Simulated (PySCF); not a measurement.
**Solver options tried on TeO (triplet)**

The same problem is solved with other solver options, one edit a run.

Program: PySCF 2.14.0. Level of theory: method and basis as typed in the scripts. These are calculated values, not measurements.

5 further runs of the same task are left out: 1 for a known fault of the program, 4 that didn't finish.

## (1) Starting geometry

TeO (triplet): 2 atoms, charge 0, spin multiplicity 3.

Bond lengths: Te1–O2 1.920 Å.

## (2) The run that the others are compared with

input.py reads:

```python
from pyscf import gto, dft

mol = gto.M(
    atom='Te 0 0 0; O 0 0 1.92',
    basis='sbkjc',
    ecp={'Te': 'sbkjc', 'O': 'sbkjc'},
    charge=0,
    spin=2,
    symmetry=True,
    verbose=4,
)
mf = dft.ROKS(mol, xc='pbe')
mf.kernel()
mf.dip_moment()
print('orbital energies (hartree):', mf.mo_energy[..., max(0, mol.nelec[1]-3):mol.nelec[0]+3].round(4))
```

The run is started by

```
$ OMP_NUM_THREADS=1 python input.py
```

The log of this run is left out.

Base result: E(SCF) = -23.961413 Eh, 13 cycles, μ = 3.17 D.

The bond length is a typed value, not an optimised one. The triplet is typed in the script; nothing here shows that it is the ground state.

## (3) Second-order solver on

Edit 1 changes second-order solver: off → on.

Edit input.py of step 2 so:

```diff
@@ -12,2 +12,3 @@
 mf = dft.ROKS(mol, xc='pbe')
+mf = mf.newton()
 mf.kernel()
```

The run is started by

```
$ OMP_NUM_THREADS=1 python input.py
```

Standard output:

```text
PySCF version 2.14.0

[INPUT] verbose = 4
[INPUT] num. atoms = 2
[INPUT] num. electrons = 12
[INPUT] charge = 0
[INPUT] spin (= nelec alpha-beta = 2S) = 2
[INPUT] symmetry True subgroup None
[INPUT] Mole.unit = angstrom
[INPUT] Symbol           X                Y                Z      unit          X                Y                Z       unit  Magmom
[INPUT]  1 Te     0.000000000000   0.000000000000   0.000000000000 AA    0.000000000000   0.000000000000   0.000000000000 Bohr   0.0
[INPUT]  2 O      0.000000000000   0.000000000000   1.920000000000 AA    0.000000000000   0.000000000000   3.628274159165 Bohr   0.0

nuclear repulsion = 9.92207270475
point group symmetry = Coov
symmetry origin: [0.         0.         0.48376989]
symmetry axis x: [1. 0. 0.]
symmetry axis y: [0. 1. 0.]
symmetry axis z: [0. 0. 1.]
num. orbitals of irrep A1 = 8
num. orbitals of irrep E1x = 4
num. orbitals of irrep E1y = 4
number of shells = 8
number of NR pGTOs = 36
number of NR cGTOs = 16
basis = sbkjc
ecp = {'Te': 'sbkjc', 'O': 'sbkjc'}
Freeze 0 electrons in irreps []
    12 free electrons in irreps A1 E1x E1y

******** <class 'pyscf.soscf.newton_ah.SecondOrderSymAdaptedROKS'> ********
method = SecondOrderSymAdaptedROKS
initial guess = minao
damping factor = 0
level_shift factor = 0
DIIS = <class 'pyscf.scf.diis.CDIIS'>
diis_start_cycle = 1
diis_space = 8
diis_damp = 0
SCF conv_tol = 1e-09
SCF conv_tol_grad = None
SCF max_cycles = 50
direct_scf = True
direct_scf_tol = 1e-13
num. doubly occ = 5  num. singly occ = 2
XC library pyscf.dft.libxc version 7.0.0
    S. Lehtola, C. Steigemann, M. J.T. Oliveira, and M. A.L. Marques.,  SoftwareX 7, 1–5 (2018)
XC functionals = pbe
    J. P. Perdew, K. Burke, and M. Ernzerhof.,  Phys. Rev. Lett. 77, 3865 (1996)
    J. P. Perdew, K. Burke, and M. Ernzerhof.,  Phys. Rev. Lett. 78, 1396 (1997)
    J. P. Perdew, K. Burke, and M. Ernzerhof.,  Phys. Rev. Lett. 77, 3865 (1996)
    J. P. Perdew, K. Burke, and M. Ernzerhof.,  Phys. Rev. Lett. 78, 1396 (1997)
radial grids:
    Treutler-Ahlrichs [JCP 102, 346 (1995); DOI:10.1063/1.469408] (M4) radial grids

becke partition: Becke, JCP 88, 2547 (1988); DOI:10.1063/1.454033
pruning grids: <function nwchem_prune>
grids dens level: 3
symmetrized grids: True
atomic radii adjust function: <function treutler_atomic_radii_adjust>
small_rho_cutoff = 0
******** <class 'pyscf.dft.rks_symm.SymAdaptedROKS'> Newton solver flags ********
SCF tol = 1e-09
conv_tol_grad = None
max. SCF cycles = 50
direct_scf = True
direct_scf_tol = 1e-13
max_cycle_inner = 12
max_stepsize = 0.05
ah_start_tol = 1e+09
ah_level_shift = 0
ah_conv_tol = 1e-12
ah_lindep = 1e-14
ah_start_cycle = 1
ah_max_cycle = 40
ah_grad_trust_region = 2.5
kf_interval = 4
kf_trust_region = 5
canonicalization = True
Set conv_tol_grad to 3.16228e-05
tot grids = 36040
Initial guess E= -22.661025772377  |g|= 1.83822
macro= 0  E= -23.6882883595321  delta_E= -1.02726  |g|= 0.856476  3 KF 15 JK
macro= 1  E= -23.9612179316016  delta_E= -0.27293  |g|= 0.0987772  3 KF 11 JK
macro= 2  E= -23.9614129721078  delta_E= -0.000195041  |g|= 3.48395e-05  3 KF 10 JK
macro= 3  E= -23.9614129721078  delta_E= 3.55271e-14  |g|= 9.97427e-06  1 KF 2 JK
Canonicalize SCF orbitals
macro X = 4  E=-23.9614129721078  |g|= 9.97427e-06  total 11 KF 43 JK
converged SCF energy = -23.9614129721078
Dipole moment(X, Y, Z, Debye):  0.00000,  0.00000, -3.17263
orbital energies (hartree): [-0.3304 -0.3008 -0.3008 -0.1935 -0.1935 -0.0884  0.1491  0.1491]
```

Wall time 3.2 s (1 thread of Arm Neoverse V1, shared host); peak memory 0.18 GiB.

Outcome: E(SCF) = -23.961413 Eh (no change), 4 macro-iterations, μ = 3.17 D.

## (4) Initial guess 1e

Edit 2 changes initial guess: minao → 1e.

Edit input.py of step 2 so:

```diff
@@ -12,2 +12,3 @@
 mf = dft.ROKS(mol, xc='pbe')
+mf.init_guess = '1e'
 mf.kernel()
```

The run is started by

```
$ OMP_NUM_THREADS=1 python input.py
```

Standard output (excerpt; [...] marks lines left out):

```text
[lines on the frontier levels of each cycle are left out]
[... 28 set-up lines left out, the same as in an earlier log ...]
******** <class 'pyscf.dft.rks_symm.SymAdaptedROKS'> ********
method = SymAdaptedROKS
initial guess = 1e
[... 30 set-up lines left out, the same as in an earlier log ...]
Set gradient conv threshold to 3.16228e-05
Initial guess from hcore.
[... 1 set-up line left out, the same as in an earlier log ...]
init E= -18.6153957363625
cycle= 1 E= -9.94171962180193  delta_E= 8.67  |g|= 1.88  |ddm|= 8.01
cycle= 2 E= -13.3865488827746  delta_E= -3.44  |g|=  2.9  |ddm|= 9.26
cycle= 3 E= -20.1340654176546  delta_E= -6.75  |g|= 2.67  |ddm|=  5.2
cycle= 4 E= -20.1064588536548  delta_E= 0.0276  |g|= 2.54  |ddm|= 3.53
cycle= 5 E= -20.385943289867  delta_E= -0.279  |g|=  2.5  |ddm|= 4.87
cycle= 6 E= -20.5947218598149  delta_E= -0.209  |g|= 2.46  |ddm|= 0.283
cycle= 7 E= -20.8871983040496  delta_E= -0.292  |g|= 2.46  |ddm|= 0.973
cycle= 8 E= -20.8660885825426  delta_E= 0.0211  |g|= 2.44  |ddm|= 0.267
cycle= 9 E= -20.8928475425608  delta_E= -0.0268  |g|= 2.45  |ddm|= 0.219
cycle= 10 E= -10.6654557762222  delta_E= 10.2  |g|= 2.68  |ddm|= 8.13
[... 10 lines of further cycles left out ...]
cycle= 21 E= -23.8334542771811  delta_E= -2.17  |g|= 0.624  |ddm|= 3.39
cycle= 22 E= -23.9598555340626  delta_E= -0.126  |g|= 0.0404  |ddm|= 0.369
cycle= 23 E= -23.9602701147338  delta_E= -0.000415  |g|= 0.0604  |ddm|= 0.0984
cycle= 24 E= -23.9605497571172  delta_E= -0.00028  |g|= 0.0502  |ddm|= 0.0117
cycle= 25 E= -23.9608570163719  delta_E= -0.000307  |g|= 0.0399  |ddm|= 0.0063
cycle= 26 E= -23.9614100741163  delta_E= -0.000553  |g|= 0.00285  |ddm|= 0.0278
cycle= 27 E= -23.961412880693  delta_E= -2.81e-06  |g|= 0.000533  |ddm|= 0.00166
cycle= 28 E= -23.9614129703854  delta_E= -8.97e-08  |g|= 7.32e-05  |ddm|= 0.000273
cycle= 29 E= -23.9614129721601  delta_E= -1.77e-09  |g|= 1.04e-06  |ddm|= 4.51e-05
cycle= 30 E= -23.9614129721605  delta_E= -4.26e-13  |g|= 5.19e-08  |ddm|= 7.69e-07
Extra cycle  E= -23.9614129721605  delta_E= 2.13e-14  |g|= 3.56e-07  |ddm|= 2.57e-07
converged SCF energy = -23.9614129721605
Dipole moment(X, Y, Z, Debye):  0.00000,  0.00000, -3.17262
orbital energies (hartree): [-0.3304 -0.3008 -0.3008 -0.1935 -0.1935 -0.0884  0.1491  0.1491]
```

It took 2.3 s on 1 thread of Arm Neoverse V1, shared host.

Result: E(SCF) = -23.961413 Eh (no change), 30 cycles, μ = 3.17 D.

## (5) All runs together

```tsv
run	E(SCF) (hartree)	from base (eV)	cycles	SCF dipole (D)
base	-23.961413	0	13	3.17
second-order solver on	-23.961413	0.0000	4 macro	3.17
initial guess 1e	-23.961413	0.0000	30	3.17
```

Wall time on 1 thread of Arm Neoverse V1, shared host, start-up included: base 1.8 s; second-order solver on 3.2 s; initial guess 1e 2.3 s.

Distance from each run's final energy (log10 hartree) by cycle:

```tsv
run	cycle 1	cycle 2	cycle 3	cycle 5	cycle 8	cycle 12
base	0.1	0.5	-0.1	-1.4	-4.6	< -11
second-order solver on	-0.6	-3.7	< -11	done	done	done
initial guess 1e	1.1	1.0	0.6	0.6	0.5	0.2
```

**Reading.** The SCF energy stays the same, to the digits that matter, with second-order solver on or initial guess 1e. The base needs 13 cycles and the run with initial guess 1e needs 30.
